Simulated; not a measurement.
A first try at a small convex hull of the Ir-Pt system, using the program through its Python package.

The script, `irpt3_hull.py`:
```python
from collections import Counter

import dft
import numpy as np
import pandas as pd

CUTOFF = 450
DISPERSION = "d3bj"
K_SPACING = 0.3
FILLING = "cold"
SIGMA = 0.05

PHASES = {
    "IrPt3 Pm-3m": (
        [[3.951253, 0.0, 0.0], [0.0, 3.951253, 0.0], [0.0, 0.0, 3.951253]],
        [
            ("Ir", [0.0, 0.0, 0.0]),
            ("Pt", [0.0, 0.5, 0.5]),
            ("Pt", [0.5, 0.0, 0.5]),
            ("Pt", [0.5, 0.5, 0.0]),
        ],
    ),
    "IrPt R-3m": (
        [[1.392425, 0.803917, 4.499697], [-1.392425, 0.803917, 4.499697], [0.0, -1.607834, 4.499697]],
        [
            ("Ir", [0.0, 0.0, 0.0]),
            ("Pt", [0.5, 0.5, 0.5]),
        ],
    ),
    "Ir": (
        [[0.0, 1.9156, 1.9156], [1.9156, 0.0, 1.9156], [1.9156, 1.9156, 0.0]],
        [
            ("Ir", [0.0, 0.0, 0.0]),
        ],
    ),
    "Pt": (
        [[0.0, 1.9609, 1.9609], [1.9609, 0.0, 1.9609], [1.9609, 1.9609, 0.0]],
        [
            ("Pt", [0.0, 0.0, 0.0]),
        ],
    ),
}


def build(vectors, sites):
    crystal = dft.Crystal(lattice=dft.Lattice.of(vectors))
    for symbol, position in sites:
        crystal = crystal.atom(symbol, position)
    return crystal


def ground_state(name, crystal):
    calc = crystal.calculation()
    calc = calc.basis(CUTOFF)
    calc = calc.functional(dft.Functional.PBESOL, dispersion=DISPERSION)
    calc = calc.kpoints(spacing=K_SPACING)
    calc = calc.occupations(FILLING, width=SIGMA)
    if name in {"Ir", "Pt"}:
        calc = calc.functional("lda")
    calc = calc.relax(force_tolerance=0.01, max_steps=30, cell=True)
    return calc.run(threads=1, backend="cpu")


def counts(outcome):
    return Counter(site.symbol for site in outcome.lattice.sites)

def formation_energy(outcome, mu):
    n = counts(outcome)
    return (outcome.report["energy_sigma0_ev"] - sum(k * mu[element] for element, k in n.items())) / sum(n.values())

phases = {name: build(*cell) for name, cell in PHASES.items()}

done = {name: ground_state(name, crystal) for name, crystal in phases.items()}

references = {"Ir": "Ir", "Pt": "Pt"}
mu = {element: done[name].report["energy_sigma0_ev"] / len(done[name].lattice.sites) for element, name in references.items()}
points = sorted((counts(o)["Pt"] / len(o.lattice.sites), formation_energy(o, mu), name) for name, o in done.items())

hull = []
for x, e, _ in points:
    while len(hull) > 1 and (hull[-1][0] - hull[-2][0]) * (e - hull[-2][1]) - (hull[-1][1] - hull[-2][1]) * (x - hull[-2][0]) <= 0:
        hull.pop()
    hull.append((x, e))
rows = [(name, x, e, e - np.interp(x, *zip(*hull))) for x, e, name in points]
print(pd.DataFrame(rows, columns=["phase", "x(Pt)", "E_form (eV/atom)", "above hull (eV/atom)"]).round(4).to_string(index=False))
print("on the hull of these phases:", ", ".join(row[0] for row in rows if row[3] < 1e-6))
```

```console
$ python irpt3_hull.py
DeckWarning: the engine holds no damping parameters fitted to this dispersion correction and functional, so the run takes those fitted to pbe (hamiltonian.dispersion, under Limitations)
      phase  x(Pt)  E_form (eV/atom)  above hull (eV/atom)
         Ir   0.00            0.0000                   0.0
  IrPt R-3m   0.50         -137.1125                   0.0
IrPt3 Pm-3m   0.75         -137.9217                   0.0
         Pt   1.00            0.0000                   0.0
on the hull of these phases: Ir, IrPt R-3m, IrPt3 Pm-3m, Pt
```
(Warnings from the package without file and line.)

The script ran to its end, but the result can't be trusted. Why?

The fault: the reference phases are run under another functional than the compound. The change:

`irpt3_hull.py`
```python
from collections import Counter

import dft
import numpy as np
import pandas as pd

CUTOFF = 450
DISPERSION = "d3bj"
K_SPACING = 0.3
FILLING = "cold"
SIGMA = 0.05

PHASES = {
    "IrPt3 Pm-3m": (
        [[3.951253, 0.0, 0.0], [0.0, 3.951253, 0.0], [0.0, 0.0, 3.951253]],
        [
            ("Ir", [0.0, 0.0, 0.0]),
            ("Pt", [0.0, 0.5, 0.5]),
            ("Pt", [0.5, 0.0, 0.5]),
            ("Pt", [0.5, 0.5, 0.0]),
        ],
    ),
    "IrPt R-3m": (
        [[1.392425, 0.803917, 4.499697], [-1.392425, 0.803917, 4.499697], [0.0, -1.607834, 4.499697]],
        [
            ("Ir", [0.0, 0.0, 0.0]),
            ("Pt", [0.5, 0.5, 0.5]),
        ],
    ),
    "Ir": (
        [[0.0, 1.9156, 1.9156], [1.9156, 0.0, 1.9156], [1.9156, 1.9156, 0.0]],
        [
            ("Ir", [0.0, 0.0, 0.0]),
        ],
    ),
    "Pt": (
        [[0.0, 1.9609, 1.9609], [1.9609, 0.0, 1.9609], [1.9609, 1.9609, 0.0]],
        [
            ("Pt", [0.0, 0.0, 0.0]),
        ],
    ),
}


def build(vectors, sites):
    crystal = dft.Crystal(lattice=dft.Lattice.of(vectors))
    for symbol, position in sites:
        crystal = crystal.atom(symbol, position)
    return crystal


def ground_state(name, crystal):
    calc = crystal.calculation()
    calc = calc.basis(CUTOFF)
    calc = calc.functional(dft.Functional.PBESOL, dispersion=DISPERSION)
    calc = calc.kpoints(spacing=K_SPACING)
    calc = calc.occupations(FILLING, width=SIGMA)
    calc = calc.relax(force_tolerance=0.01, max_steps=30, cell=True)
    return calc.run(threads=1, backend="cpu")


def counts(outcome):
    return Counter(site.symbol for site in outcome.lattice.sites)

def formation_energy(outcome, mu):
    n = counts(outcome)
    return (outcome.report["energy_sigma0_ev"] - sum(k * mu[element] for element, k in n.items())) / sum(n.values())

phases = {name: build(*cell) for name, cell in PHASES.items()}

done = {name: ground_state(name, crystal) for name, crystal in phases.items()}

references = {"Ir": "Ir", "Pt": "Pt"}
mu = {element: done[name].report["energy_sigma0_ev"] / len(done[name].lattice.sites) for element, name in references.items()}
points = sorted((counts(o)["Pt"] / len(o.lattice.sites), formation_energy(o, mu), name) for name, o in done.items())

hull = []
for x, e, _ in points:
    while len(hull) > 1 and (hull[-1][0] - hull[-2][0]) * (e - hull[-2][1]) - (hull[-1][1] - hull[-2][1]) * (x - hull[-2][0]) <= 0:
        hull.pop()
    hull.append((x, e))
rows = [(name, x, e, e - np.interp(x, *zip(*hull))) for x, e, name in points]
print(pd.DataFrame(rows, columns=["phase", "x(Pt)", "E_form (eV/atom)", "above hull (eV/atom)"]).round(4).to_string(index=False))
print("on the hull of these phases:", ", ".join(row[0] for row in rows if row[3] < 1e-6))
```

After the fix:

`python irpt3_hull.py` gives:
```text
      phase  x(Pt)  E_form (eV/atom)  above hull (eV/atom)
         Ir   0.00             0.000                 0.000
  IrPt R-3m   0.50             0.084                 0.084
IrPt3 Pm-3m   0.75             0.069                 0.069
         Pt   1.00             0.000                 0.000
on the hull of these phases: Ir, Pt
```

What to keep in mind:
- Dispersion corrections can be off by several per cent in the lattices of metals, and by several GPa in the pressure at a fixed cell.
- For the metals among these phases the mesh is modest: differences between phases can be off by up to 40 meV an atom.
- Spin-orbit coupling, which matters for elements this heavy, is left out.
- The cells come from databases of deposited and of computed structures, and not all need be stable phases.
- Differences under about 40 meV an atom lie within the error of mesh and functional, so such verdicts may flip; only the cells listed enter the hull.
- The whole script took 31 s on 1 thread of Arm Neoverse V2, on a shared host, peak memory 0.5 GiB.

(Lines on the test bed's own set-up are left out of the output.)
